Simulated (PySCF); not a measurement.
# Solver options tried on K

The same problem is solved with other solver options, one edit a run.

Computed with PySCF 2.14.0. Level: each script names its method and basis.

### Step 1. The atom

K: 1 atom, charge 0, spin multiplicity 2.

### Step 2. The run that the others are compared with

File input.py:

```python
from pyscf import gto, scf

mol = gto.M(
    atom='K 0 0 0',
    basis='sto-3g',
    charge=0,
    spin=1,
    verbose=4,
)
mf = scf.UHF(mol)
mf.kernel()
mf.dip_moment()
print('orbital energies (hartree):', [e[max(0, n-3):n+3].round(4) for e, n in zip(mf.mo_energy, mol.nelec)])
```

Run with:

```sh
$ OMP_NUM_THREADS=1 python input.py
```

The log of this run is left out.

It gives: E(SCF) = -593.077769 Eh, 6 cycles, ⟨S²⟩ = 0.751.

### Step 3. Level shift -0.2 hartree

Variant 1 changes level shift: none → -0.2 hartree.

Edit input.py of step 2 so:

```diff
@@ -10,2 +10,3 @@
 mf = scf.UHF(mol)
+mf.level_shift = -0.2
 mf.kernel()
```

Run with:

```sh
$ OMP_NUM_THREADS=1 python input.py
```

What it wrote:

```text
PySCF version 2.14.0

[INPUT] verbose = 4
[INPUT] num. atoms = 1
[INPUT] num. electrons = 19
[INPUT] charge = 0
[INPUT] spin (= nelec alpha-beta = 2S) = 1
[INPUT] symmetry False subgroup None
[INPUT] Mole.unit = angstrom
[INPUT] Symbol           X                Y                Z      unit          X                Y                Z       unit  Magmom
[INPUT]  1 K      0.000000000000   0.000000000000   0.000000000000 AA    0.000000000000   0.000000000000   0.000000000000 Bohr   0.0

nuclear repulsion = 0
number of shells = 7
number of NR pGTOs = 39
number of NR cGTOs = 13
basis = sto-3g
ecp = {}

******** <class 'pyscf.scf.uhf.UHF'> ********
method = UHF
initial guess = minao
damping factor = 0
level_shift factor = -0.2
DIIS = <class 'pyscf.scf.diis.CDIIS'>
diis_start_cycle = 1
diis_space = 8
diis_damp = 0
SCF conv_tol = 1e-09
SCF conv_tol_grad = None
SCF max_cycles = 50
direct_scf = True
direct_scf_tol = 1e-13
number electrons alpha = 10  beta = 9
Set gradient conv threshold to 3.16228e-05
init E= -592.637573908228
[... the frontier-level lines of each cycle are left out ...]

cycle= 1 E= -593.077060731812  delta_E= -0.439  |g|= 0.0271  |ddm|= 1.18
cycle= 2 E= -593.077718474034  delta_E= -0.000658  |g|= 0.00741  |ddm|= 0.0539
cycle= 3 E= -593.077762375145  delta_E= -4.39e-05  |g|= 0.00232  |ddm|= 0.0125
cycle= 4 E= -593.077768779818  delta_E= -6.4e-06  |g|= 0.000424  |ddm|= 0.00677
cycle= 5 E= -593.077768949997  delta_E= -1.7e-07  |g|= 8.43e-05  |ddm|= 0.00108
cycle= 6 E= -593.077768956942  delta_E= -6.94e-09  |g|= 1.67e-05  |ddm|= 0.00022
cycle= 7 E= -593.077768957219  delta_E= -2.77e-10  |g|= 3.33e-06  |ddm|= 4.42e-05
Extra cycle  E= -593.07776895723  delta_E= -1.09e-11  |g|= 9.22e-07  |ddm|= 5.63e-06
converged SCF energy = -593.07776895723  <S^2> = 0.75104136  2S+1 = 2.0010411
Dipole moment(X, Y, Z, Debye): -0.00000,  0.00000,  0.00000
orbital energies (hartree): [array([-0.8565, -0.8565, -0.0724,  0.33  ,  0.33  ,  0.33  ]), array([-0.8499, -0.8499, -0.8499,  0.2001,  0.3894,  0.3894])]
```

Run time: 0.75 s. Hardware: 1 thread of Arm Neoverse V1, shared host.

This run: E(SCF) = -593.077769 Eh (no change), 7 cycles, ⟨S²⟩ = 0.751.

### Step 4. Damping 0.95

Variant 2 changes damping: none → 0.95.

Edit input.py of step 2 so:

```diff
@@ -10,2 +10,4 @@
 mf = scf.UHF(mol)
+mf.damp = 0.95
+mf.diis_start_cycle = 8
 mf.kernel()
```

Run with:

```sh
$ OMP_NUM_THREADS=1 python input.py
```

What it wrote:

```text
[... 22 set-up lines left out, the same as in an earlier log ...]
damping factor = 0.95
level_shift factor = 0
[... 1 set-up line left out, the same as in an earlier log ...]
diis_start_cycle = 8
[... 9 set-up lines left out, the same as in an earlier log ...]
init E= -592.637573908228
[... the frontier-level lines of each cycle are left out ...]

cycle= 1 E= -593.076399542261  delta_E= -0.439  |g|= 0.0401  |ddm|= 1.18
cycle= 2 E= -593.076521824384  delta_E= -0.000122  |g|= 0.0382  |ddm|= 0.00326
cycle= 3 E= -593.076632893273  delta_E= -0.000111  |g|= 0.0364  |ddm|= 0.00311
cycle= 4 E= -593.076733782265  delta_E= -0.000101  |g|= 0.0346  |ddm|= 0.00296
cycle= 5 E= -593.076825431226  delta_E= -9.16e-05  |g|= 0.0329  |ddm|= 0.00282
cycle= 6 E= -593.076908694596  delta_E= -8.33e-05  |g|= 0.0314  |ddm|= 0.00269
cycle= 7 E= -593.076984348807  delta_E= -7.57e-05  |g|= 0.0299  |ddm|= 0.00257
cycle= 8 E= -593.07772872589  delta_E= -0.000744  |g|= 0.00577  |ddm|= 0.0498
cycle= 9 E= -593.077762661494  delta_E= -3.39e-05  |g|= 0.00214  |ddm|= 0.00913
cycle= 10 E= -593.077768784069  delta_E= -6.12e-06  |g|= 0.000366  |ddm|= 0.00502
cycle= 11 E= -593.0777689571  delta_E= -1.73e-07  |g|= 1.41e-05  |ddm|= 0.000981
cycle= 12 E= -593.077768957231  delta_E= -1.31e-10  |g|= 2.73e-07  |ddm|= 2e-05
Extra cycle  E= -593.077768957231  delta_E= -2.27e-13  |g|= 3.47e-08  |ddm|= 2.47e-07
converged SCF energy = -593.077768957231  <S^2> = 0.75104147  2S+1 = 2.0010412
Dipole moment(X, Y, Z, Debye):  0.00000,  0.00000,  0.00000
orbital energies (hartree): [array([-0.8565, -0.8565, -0.0724,  0.33  ,  0.33  ,  0.33  ]), array([-0.8499, -0.8499, -0.8499,  0.2001,  0.3894,  0.3894])]
```

Wall time 0.77 s (1 thread of Arm Neoverse V1, shared host).

This run: E(SCF) = -593.077769 Eh (no change), 12 cycles, ⟨S²⟩ = 0.751.

The script also starts DIIS later, which adds to the count of cycles.

### Step 5. Initial guess mod_huckel

Variant 3 changes initial guess: minao → mod_huckel.

Edit input.py of step 2 so:

```diff
@@ -10,2 +10,3 @@
 mf = scf.UHF(mol)
+mf.init_guess = 'mod_huckel'
 mf.kernel()
```

Run with:

```sh
$ OMP_NUM_THREADS=1 python input.py
```

What it wrote:

```text
[... 21 set-up lines left out, the same as in an earlier log ...]
initial guess = mod_huckel
[... 13 set-up lines left out, the same as in an earlier log ...]
Initial guess from on-the-fly Huckel, doi:10.1021/acs.jctc.8b01089,
employing the updated GWH rule from doi:10.1021/ja00480a005.
Spherically averaged atomic HF for {'K'}
[... 1 set-up line left out, the same as in an earlier log ...]
******** <class 'pyscf.scf.atom_hf.AtomSphAverageRHF'> ********
method = AtomSphAverageRHF
[... 12 set-up lines left out, the same as in an earlier log ...]
atom = K
[... 1 set-up line left out, the same as in an earlier log ...]
Initial guess from minao.
init E= -592.637573908228
cycle= 1 E= -593.008684778835  delta_E= -0.371  |g|=    0  |ddm|= 0.538
cycle= 2 E= -593.009623530828  delta_E= -0.000939  |g|=    0  |ddm|= 0.0825
cycle= 3 E= -593.009627701041  delta_E= -4.17e-06  |g|=    0  |ddm|= 0.00466
cycle= 4 E= -593.009627706695  delta_E= -5.65e-09  |g|=    0  |ddm|= 0.000131
cycle= 5 E= -593.009627706714  delta_E= -1.93e-11  |g|=    0  |ddm|= 8.16e-06
Extra cycle  E= -593.009627706713  delta_E= 4.55e-13  |g|=    0  |ddm|= 7.68e-08
Atomic HF for atom  K  converged. SCF energy = -593.009627706713

init E= -593.077370788321
[... the frontier-level lines of each cycle are left out ...]
cycle= 1 E= -593.077711749385  delta_E= -0.000341  |g|= 0.00646  |ddm|= 0.0291
cycle= 2 E= -593.077759690963  delta_E= -4.79e-05  |g|= 0.0026  |ddm|= 0.0108
cycle= 3 E= -593.077768943118  delta_E= -9.25e-06  |g|= 0.000131  |ddm|= 0.00709
cycle= 4 E= -593.077768957227  delta_E= -1.41e-08  |g|= 2.34e-06  |ddm|= 0.00024
cycle= 5 E= -593.077768957231  delta_E= -3.75e-12  |g|= 8.22e-08  |ddm|= 3.26e-06
Extra cycle  E= -593.077768957231  delta_E= 2.27e-13  |g|= 7.36e-09  |ddm|= 1.27e-07
converged SCF energy = -593.077768957231  <S^2> = 0.75104147  2S+1 = 2.0010412
Dipole moment(X, Y, Z, Debye): -0.00000,  0.00000,  0.00000
orbital energies (hartree): [array([-0.8565, -0.8565, -0.0724,  0.33  ,  0.33  ,  0.33  ]), array([-0.8499, -0.8499, -0.8499,  0.2001,  0.3894,  0.3894])]
```

It took 0.67 s on 1 thread of Arm Neoverse V1, shared host.

Outcome: E(SCF) = -593.077769 Eh (no change), 5 cycles, ⟨S²⟩ = 0.751.

### Step 6. Point-group symmetry on

Variant 4 changes point-group symmetry: off → on.

Edit input.py of step 2 so:

```diff
@@ -7,2 +7,3 @@
     spin=1,
+    symmetry=True,
     verbose=4,
```

Run with:

```sh
$ OMP_NUM_THREADS=1 python input.py
```

What it wrote, cut to the lines that bear on the results:

```text
[lines on the frontier levels of each cycle are left out]
[... 7 set-up lines left out, the same as in an earlier log ...]
[INPUT] symmetry True subgroup None
[... 5 set-up lines left out, the same as in an earlier log ...]
point group symmetry = SO3
symmetry origin: [0. 0. 0.]
symmetry axis x: [1. 0. 0.]
symmetry axis y: [0. 1. 0.]
symmetry axis z: [0. 0. 1.]
num. orbitals of irrep s+0 = 4
num. orbitals of irrep p-1 = 3
num. orbitals of irrep p+0 = 3
num. orbitals of irrep p+1 = 3
[... 6 set-up lines left out, the same as in an earlier log ...]
******** <class 'pyscf.scf.uhf_symm.SymAdaptedUHF'> ********
method = SymAdaptedUHF
[... 13 set-up lines left out, the same as in an earlier log ...]
Freeze 0 electrons in irreps []
    19 free electrons in irreps s+0 p-1 p+0 p+1
[... 1 set-up line left out, the same as in an earlier log ...]
init E= -592.637573908228

cycle= 1 E= -593.076399542261  delta_E= -0.439  |g|= 0.0401  |ddm|= 1.18
cycle= 2 E= -593.077711344459  delta_E= -0.00131  |g|= 0.00702  |ddm|= 0.0668
cycle= 3 E= -593.077759385195  delta_E= -4.8e-05  |g|= 0.00264  |ddm|= 0.0107
cycle= 4 E= -593.077768892468  delta_E= -9.51e-06  |g|= 0.000236  |ddm|= 0.00682
cycle= 5 E= -593.077768957128  delta_E= -6.47e-08  |g|= 1.25e-05  |ddm|= 0.000582
cycle= 6 E= -593.077768957231  delta_E= -1.03e-10  |g|= 6.44e-08  |ddm|= 1.79e-05
Extra cycle  E= -593.077768957231  delta_E=    0  |g|= 6.06e-09  |ddm|= 1e-07
converged SCF energy = -593.077768957231  <S^2> = 0.75104147  2S+1 = 2.0010412
Dipole moment(X, Y, Z, Debye):  0.00000,  0.00000,  0.00000
orbital energies (hartree): [array([-0.8565, -0.8565, -0.0724,  0.33  ,  0.33  ,  0.33  ]), array([-0.8499, -0.8499, -0.8499,  0.2001,  0.3894,  0.3894])]
```

Wall time 0.66 s (1 thread of Arm Neoverse V1, shared host).

This run: E(SCF) = -593.077769 Eh (no change), 6 cycles, ⟨S²⟩ = 0.751.

### Step 7. Level shift 0.5 hartree

Variant 5 changes level shift: none → 0.5 hartree.

Edit input.py of step 2 so:

```diff
@@ -10,2 +10,3 @@
 mf = scf.UHF(mol)
+mf.level_shift = 0.5
 mf.kernel()
```

Run with:

```sh
$ OMP_NUM_THREADS=1 python input.py
```

What it wrote:

```text
[... 23 set-up lines left out, the same as in an earlier log ...]
level_shift factor = 0.5
[... 11 set-up lines left out, the same as in an earlier log ...]
init E= -592.637573908228
[... the frontier-level lines of each cycle are left out ...]

cycle= 1 E= -593.074728197448  delta_E= -0.437  |g|= 0.0618  |ddm|= 1.17
cycle= 2 E= -593.077482483136  delta_E= -0.00275  |g|= 0.0175  |ddm|= 0.0729
cycle= 3 E= -593.077724162679  delta_E= -0.000242  |g|= 0.00629  |ddm|= 0.0208
cycle= 4 E= -593.077761543714  delta_E= -3.74e-05  |g|= 0.00245  |ddm|= 0.00875
cycle= 5 E= -593.077768305965  delta_E= -6.76e-06  |g|= 0.000729  |ddm|= 0.00443
cycle= 6 E= -593.077768899332  delta_E= -5.93e-07  |g|= 0.000219  |ddm|= 0.0013
cycle= 7 E= -593.077768952146  delta_E= -5.28e-08  |g|= 6.52e-05  |ddm|= 0.000388
cycle= 8 E= -593.077768956786  delta_E= -4.64e-09  |g|= 1.94e-05  |ddm|= 0.000115
cycle= 9 E= -593.077768957192  delta_E= -4.06e-10  |g|= 5.77e-06  |ddm|= 3.38e-05
Extra cycle  E= -593.077768957226  delta_E= -3.42e-11  |g|= 1.89e-06  |ddm|= 9.81e-06
converged SCF energy = -593.077768957226  <S^2> = 0.75104124  2S+1 = 2.001041
Dipole moment(X, Y, Z, Debye): -0.00000, -0.00000, -0.00000
orbital energies (hartree): [array([-0.8565, -0.8565, -0.0724,  0.33  ,  0.33  ,  0.33  ]), array([-0.8499, -0.8499, -0.8499,  0.2001,  0.3894,  0.3894])]
```

Wall time 0.69 s (1 thread of Arm Neoverse V1, shared host).

Result: E(SCF) = -593.077769 Eh (no change), 9 cycles, ⟨S²⟩ = 0.751.

### Step 8. Second-order solver on

Variant 6 changes second-order solver: off → on.

Edit input.py of step 2 so:

```diff
@@ -10,2 +10,3 @@
 mf = scf.UHF(mol)
+mf = mf.newton()
 mf.kernel()
```

Run with:

```sh
$ OMP_NUM_THREADS=1 python input.py
```

What it wrote:

```text
[... 19 set-up lines left out, the same as in an earlier log ...]
******** <class 'pyscf.soscf.newton_ah.SecondOrderUHF'> ********
method = SecondOrderUHF
[... 13 set-up lines left out, the same as in an earlier log ...]
******** <class 'pyscf.scf.uhf.UHF'> Newton solver flags ********
SCF tol = 1e-09
conv_tol_grad = None
max. SCF cycles = 50
[... 2 set-up lines left out, the same as in an earlier log ...]
max_cycle_inner = 12
max_stepsize = 0.05
ah_start_tol = 1e+09
ah_level_shift = 0
ah_conv_tol = 1e-12
ah_lindep = 1e-14
ah_start_cycle = 1
ah_max_cycle = 40
ah_grad_trust_region = 2.5
kf_interval = 4
kf_trust_region = 5
canonicalization = True
Set conv_tol_grad to 3.16228e-05
[... the frontier-level lines of each cycle are left out ...]
[... 1 set-up line left out, the same as in an earlier log ...]
[... 1 set-up line left out, the same as in an earlier log ...]
Initial guess E= -593.076399542261  |g|= 0.0401241
macro= 0  E= -593.077768957155  delta_E= -0.00136941  |g|= 0.000773672  2 KF 7 JK
macro= 1  E= -593.077768957155  delta_E= -2.27374e-13  |g|= 1.01396e-05  1 KF 2 JK
Canonicalize SCF orbitals
macro X = 2  E=-593.077768957155  |g|= 1.01396e-05  total 4 KF 12 JK
converged SCF energy = -593.077768957155  <S^2> = 0.75104123  2S+1 = 2.001041
Dipole moment(X, Y, Z, Debye): -0.00000, -0.00000, -0.00000
orbital energies (hartree): [array([-0.8565, -0.8565, -0.0724,  0.33  ,  0.33  ,  0.33  ]), array([-0.8499, -0.8499, -0.8499,  0.2001,  0.3894,  0.3894])]
```

Wall time 0.84 s (1 thread of Arm Neoverse V1, shared host).

Result: E(SCF) = -593.077769 Eh (no change), 2 macro-iterations, ⟨S²⟩ = 0.751.

### Step 9. Side by side

```tsv
run	E(SCF) (hartree)	from base (eV)	cycles	gap, α spin (eV)
base	-593.077769	0	6	10.95
level shift -0.2 hartree	-593.077769	0.0000	7	10.95
damping 0.95	-593.077769	0.0000	12	10.95
initial guess mod_huckel	-593.077769	0.0000	5	10.95
point-group symmetry on	-593.077769	0.0000	6	10.95
level shift 0.5 hartree	-593.077769	0.0000	9	10.95
second-order solver on	-593.077769	0.0000	2 macro	10.95
```

Wall time on 1 thread of Arm Neoverse V1, shared host, start-up included: base 0.69 s; level shift -0.2 hartree 0.75 s; damping 0.95 0.77 s; initial guess mod_huckel 0.67 s; point-group symmetry on 0.66 s; level shift 0.5 hartree 0.69 s; second-order solver on 0.84 s.

Distance from each run's final energy (log10 hartree) by cycle:

```tsv
run	cycle 1	cycle 2	cycle 3	cycle 5	cycle 8	cycle 12
base	-2.9	-4.2	-5.0	-10.0	done	done
level shift -0.2 hartree	-3.1	-4.3	-5.2	-8.1	done	done
damping 0.95	-2.9	-2.9	-2.9	-3.0	-4.4	< -11
initial guess mod_huckel	-4.2	-5.0	-7.9	< -11	done	done
point-group symmetry on	-2.9	-4.2	-5.0	-10.0	done	done
level shift 0.5 hartree	-2.5	-3.5	-4.3	-6.2	-9.4	done
```

What this shows: No change of the SCF energy comes from level shift -0.2 hartree or damping 0.95 or initial guess mod_huckel or point-group symmetry on or level shift 0.5 hartree or second-order solver on. The base needs 6 cycles and the run with damping 0.95 needs 12.
